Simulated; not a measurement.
# Li: stress in a strained cell

Li is deformed so: z strained by +4 % at fixed volume. What stress and forces result, by LAPW, PAW and all-electron datasets made for the crystal?

Computed with an electronic-structure code (DFT PBE, scalar-relativistic, unless a step's input says otherwise).

1 further run of the same task is left out (it didn't finish). Runs told in other sessions of the task aren't counted.

### Step 1. Starting point

The structure is hexagonal, space group P6_3/mmc (No. 194). Conventional cell: a = 3.111 Å, b = 3.111 Å, c = 5.093 Å, α = 90.00°, β = 90.00°, γ = 120.00°. Li (site symmetry -6m2) is surrounded by 12 Li at 3.11 to 3.12 Å.

Coordinates:

```cif
data_structure
_symmetry_space_group_name_H-M 'P 1'
_symmetry_Int_Tables_number 1
_cell_length_a 3.1110
_cell_length_b 3.1110
_cell_length_c 5.0930
_cell_angle_alpha 90.000
_cell_angle_beta 90.000
_cell_angle_gamma 120.000
_cell_volume 42.69
loop_
_atom_site_label
_atom_site_type_symbol
_atom_site_fract_x
_atom_site_fract_y
_atom_site_fract_z
_atom_site_occupancy
Li1 Li 0.33333 0.66667 0.25000 1
Li2 Li 0.66667 0.33333 0.75000 1
```

Atoms are numbered in the order of the input: Li1, Li2.

### Step 2. The deformed structure

Space group P6_3/mmc before, P6_3/mmc after.

### Step 3. Full-potential LAPW

Input file input.yaml:

```yaml
crystal:
  lattice:
    - [3.0505885919, 0.0, 0.0]
    - [-1.525294296, 2.6418872171, 0.0]
    - [0.0, 0.0, 5.29672]
  atoms:
    - { symbol: Li, position: [0.3333333333, 0.6666666667, 0.25] }
    - { symbol: Li, position: [0.6666666667, 0.3333333333, 0.75] }
kpoints:
  mp_grid: { grid: [15, 15, 8] }
scf:
  occupations: { method: fermi_dirac, width: 0.03 }
hamiltonian:
  xc: pbe
  pseudopotentials: { kind: all_electron, lapw: { basis_error: 0.00025 } }
output:
  forces: true
  stress: true
  eigenvalues: true
```

Launch:

```bash
dft run input.yaml --threads 1 --pin off --max-ram 2048MiB --backend cpu --events-out ev --progress --plain --runs-dir out
```

The log of the run (excerpt; [...] marks lines left out):

```text
LAPW: plane waves up to 4.759 Å⁻¹, error target 2.5e-4 eV per atom; small_component_spin mean_spin; Li in spheres of 1.525 Å, 3 of its electrons in bands, Dirac shells []
[...]
Pseudopotentials: kind: all_electron
Pseudopotential: Li, LAPW, valence charge 3, Koelling and Harmon's equation, gaussian nucleus
Functional definition: PBE
[...]
Crystal: 2 atoms, lattice volume = 42.688 Å³
Basis set: ecut = 86.29678897818738 eV, 87 PW (Γ), exchange–correlation at level 2
Bands: 7, of which v1, the nominal top of the filled ones, is band 3 counted from 1 (2 counted from 0)
Symmetry: 24 space group operations
Space group: P63/mmc (ITA 194), of the structure as read, at distance tolerance 3.5e-5 Å
k-points: 135 of 1800
[...]
SCF iter   1: F=—  HF=-409.364438 eV  |F-HF|=—  |Δ(HF+E_count)|=         —  Δρ=1.86e-3  dr2=1.75e-3  ethr=2.95e-5  ⟨swp⟩=4.4  Hψ=8560  notcnv=0
[...]
SCF iter   4: F=-409.362772 eV  HF=-409.362772 eV  |F-HF|=2.42e-8  |Δ(HF+E_count)|=   7.42e-6  Δρ=7.16e-6  dr2=3.22e-8  ethr=3.35e-7  ⟨swp⟩=2.0  Hψ=3188  notcnv=0
[...]
SCF converged after 4 iterations
Free energy (F): -409.362772 eV
[...]
E sigma→0 (E₀):  -409.361078 eV
Entropy (-TS):   -0.003389 eV (-1.694 meV/atom)
Fermi energy:    0.783457 eV
[...]
--- Forces (eV/Å), atoms counted from 1 ---
  atom   1  Li     0.00000000    -0.00000000     0.00000000
  atom   2  Li    -0.00000000     0.00000000    -0.00000000
[...]
--- Stress (GPa, compression-positive) ---
       -0.298885      -0.000000       0.000000
       -0.000000      -0.298885      -0.000000
        0.000000      -0.000000      -1.457911
  P = ⅓ Tr σ = -0.6852 GPa (-6.852 kbar)
--- Band table (eV; the first three rows and the last of 135) ---
  k-point 0: bands = ["-45.8577", "-45.8463", "-2.7504", "0.4601", "3.0229", "13.4677", "13.4677"]
[...]
```

Run time: 4.2 s. Hardware: 1 thread of Arm Neoverse V1, shared host; peak memory 0.21 GiB.

In short: pressure -0.69 GPa; no gap.

### Step 4. Frozen-core PAW

Changes to input.yaml since step 3:

```diff
@@ -14,3 +14,3 @@
   xc: pbe
-  pseudopotentials: { kind: all_electron, lapw: { basis_error: 0.00025 } }
+  pseudopotentials: { kind: paw }
 output:
@@ -19 +19,2 @@
   eigenvalues: true
+  efg: { contact_densities: true }
```

Launch:

```bash
dft run input.yaml --threads 1 --pin off --max-ram 2048MiB --backend cpu --events-out ev --progress --plain --runs-dir out
```

The log of the run (excerpt; [...] marks lines left out):

```text
[...]
Pseudopotentials: kind: paw
Pseudopotential: Li, paw, valence charge 3, recommended cutoff 420 eV (normal)
Functional definition: PBE
[...]
Crystal: 2 atoms, lattice volume = 42.688 Å³
Basis set: ecut = 420 eV, 845 PW (Γ), exchange–correlation on 48×48×72 points (8 copies of the dense FFT grid, shifted against one another)
Bands: 7, of which v1, the nominal top of the filled ones, is band 3 counted from 1 (2 counted from 0)
Symmetry: 24 space group operations
Space group: P63/mmc (ITA 194), of the structure as read, at distance tolerance 3.5e-5 Å
k-points: 135 of 1800
[...]
SCF iter   1: F=—  HF=-409.364757 eV  |F-HF|=—  |Δ(HF+E_count)|=         —  Δρ=3.48e-4  dr2=6.83e-5  ethr=1.77e-3  ⟨swp⟩=4.0  Hψ=6469  notcnv=0
[...]
Entropy (-TS):   -0.003389 eV (-1.695 meV/atom)
Fermi energy:    0.892831 eV
[...]
--- Forces (eV/Å), atoms counted from 1 ---
  atom   1  Li    -0.00000000     0.00000000    -0.00000000
  atom   2  Li     0.00000000    -0.00000000     0.00000000
[...]
--- Stress (GPa, compression-positive) ---
       -0.303360       0.000000       0.000000
       -0.000000      -0.303360      -0.000000
        0.000000      -0.000000      -1.463728
  P = ⅓ Tr σ = -0.6901 GPa (-6.901 kbar)
--- PAW observables at the nuclei: V_zz in 10²¹ V/m², potentials from the cell's mean, atoms counted from 1 ---
  atom   1  Li V_zz =    -0.030482   η = 0.0000   by run symmetry: allowed
            electrostatic potential = -161.125952 V   contact ρ = 94.724213 e/Å³
  atom   2  Li V_zz =    -0.030482   η = 0.0000   by run symmetry: allowed
            electrostatic potential = -161.125952 V   contact ρ = 94.724213 e/Å³
--- Band table (eV; the first three rows and the last of 135) ---
  k-point 0: bands = ["-45.7506", "-45.7391", "-2.6427", "0.5697", "3.1322", "13.5764", "13.5764"]
[...]
```

Run time: 3.3 s. Hardware: 1 thread of Arm Neoverse V1, shared host; peak memory 0.3 GiB.

In short: pressure -0.69 GPa; no gap; Vzz Li1 -0.03 (η = 0.00) (10²¹ V/m²).

### Step 5. Datasets made for this crystal

Changes to input.yaml since step 4:

```diff
@@ -14,3 +14,3 @@
   xc: pbe
-  pseudopotentials: { kind: paw }
+  pseudopotentials: { kind: all_electron, datasets: crystal }
 output:
```

Launch:

```bash
dft run input.yaml --threads 1 --pin off --max-ram 2048MiB --backend cpu --events-out ev --progress --plain --runs-dir out
```

The log of the run (excerpt; [...] marks lines left out):

```text
[...]
Pseudopotentials: kind: all_electron
Pseudopotential: Li, paw, valence charge 1, recommended cutoff 100 eV (normal), Koelling and Harmon's equation, gaussian nucleus
Functional definition: PBE
[...]
Crystal: 2 atoms, lattice volume = 42.688 Å³
Basis set: ecut = 100 eV, 99 PW (Γ), exchange–correlation on 20×20×36 points (8 copies of the dense FFT grid, shifted against one another)
Bands: 5, of which v1, the nominal top of the filled ones, is band 1 counted from 1 (0 counted from 0)
Symmetry: 24 space group operations
Space group: P63/mmc (ITA 194), of the structure as read, at distance tolerance 3.5e-5 Å
k-points: 135 of 1800
[...]
SCF iter   1: F=—  HF=-409.345236 eV  |F-HF|=—  |Δ(HF+E_count)|=         —  Δρ=2.55e-3  dr2=3.47e-3  ethr=1.67e-4  ⟨swp⟩=5.1  Hψ=5330  notcnv=0
[...]
Fermi energy:    0.783517 eV
[...]
  The terms above E_closure are by the made datasets' own strengths, without shells solved beside the bands.
--- Forces (eV/Å), atoms counted from 1 ---
  atom   1  Li    -0.00000000     0.00000000    -0.00000000
  atom   2  Li     0.00000000    -0.00000000     0.00000000
[...]
--- Stress (GPa, compression-positive) ---
       -0.299423      -0.000000       0.000000
       -0.000000      -0.299423      -0.000000
        0.000000      -0.000000      -1.458402
  P = ⅓ Tr σ = -0.6857 GPa (-6.857 kbar)
--- PAW observables at the nuclei: V_zz in 10²¹ V/m², potentials from the cell's mean, atoms counted from 1 ---
  atom   1  Li V_zz =    -0.027181   η = 0.0000   by run symmetry: allowed
            electrostatic potential = -161.129509 V   contact ρ = 94.729081 e/Å³
  atom   2  Li V_zz =    -0.027181   η = 0.0000   by run symmetry: allowed
            electrostatic potential = -161.129509 V   contact ρ = 94.729081 e/Å³
--- Band table (eV; the first three rows and the last of 135) ---
  k-point 0: bands = ["-2.7503", "0.4601", "3.0230"]
[...]
```

It took 2.8 s on 1 thread of Arm Neoverse V1, shared host; peak memory 0.25 GiB.

In short: pressure -0.69 GPa; no gap; Vzz Li1 -0.03 (η = 0.00) (10²¹ V/m²).

### Step 6. Side by side

Stress (GPa, compression positive):

```tsv
method	xx	yy	zz	yz	xz	xy
LAPW	-0.30	-0.30	-1.46	0.00	0.00	0.00
PAW	-0.30	-0.30	-1.46	0.00	0.00	0.00
crystal datasets	-0.30	-0.30	-1.46	0.00	0.00	0.00
```

| method | pressure (GPa) | Vzz Li1 (10²¹ V/m²) | SCF cycles, by the record's count | time |
| --- | --- | --- | --- | --- |
| LAPW | -0.69 | – | 4 | 4.2 s |
| PAW | -0.69 | -0.03 | 6 | 3.3 s |
| crystal datasets | -0.69 | -0.03 | 5 | 2.8 s |

### Step 7. Results

```
                                 quantity                                              value
                                 pressure  LAPW -0.69, PAW -0.69, crystal datasets -0.69 GPa
largest shear or deviatoric stress (LAPW)                                           0.77 GPa
```

In words: The largest part of the stress beyond the pressure is 0.77 GPa in size, in the zz component; the atoms are carried along and not relaxed. No run of the undeformed cell stands beside it, so pressure and stress hold what the given cell had before the change, as far as its symmetry allows. PAW: stress within 0.01 GPa of LAPW. Crystal datasets: stress within 0.01 GPa of LAPW.
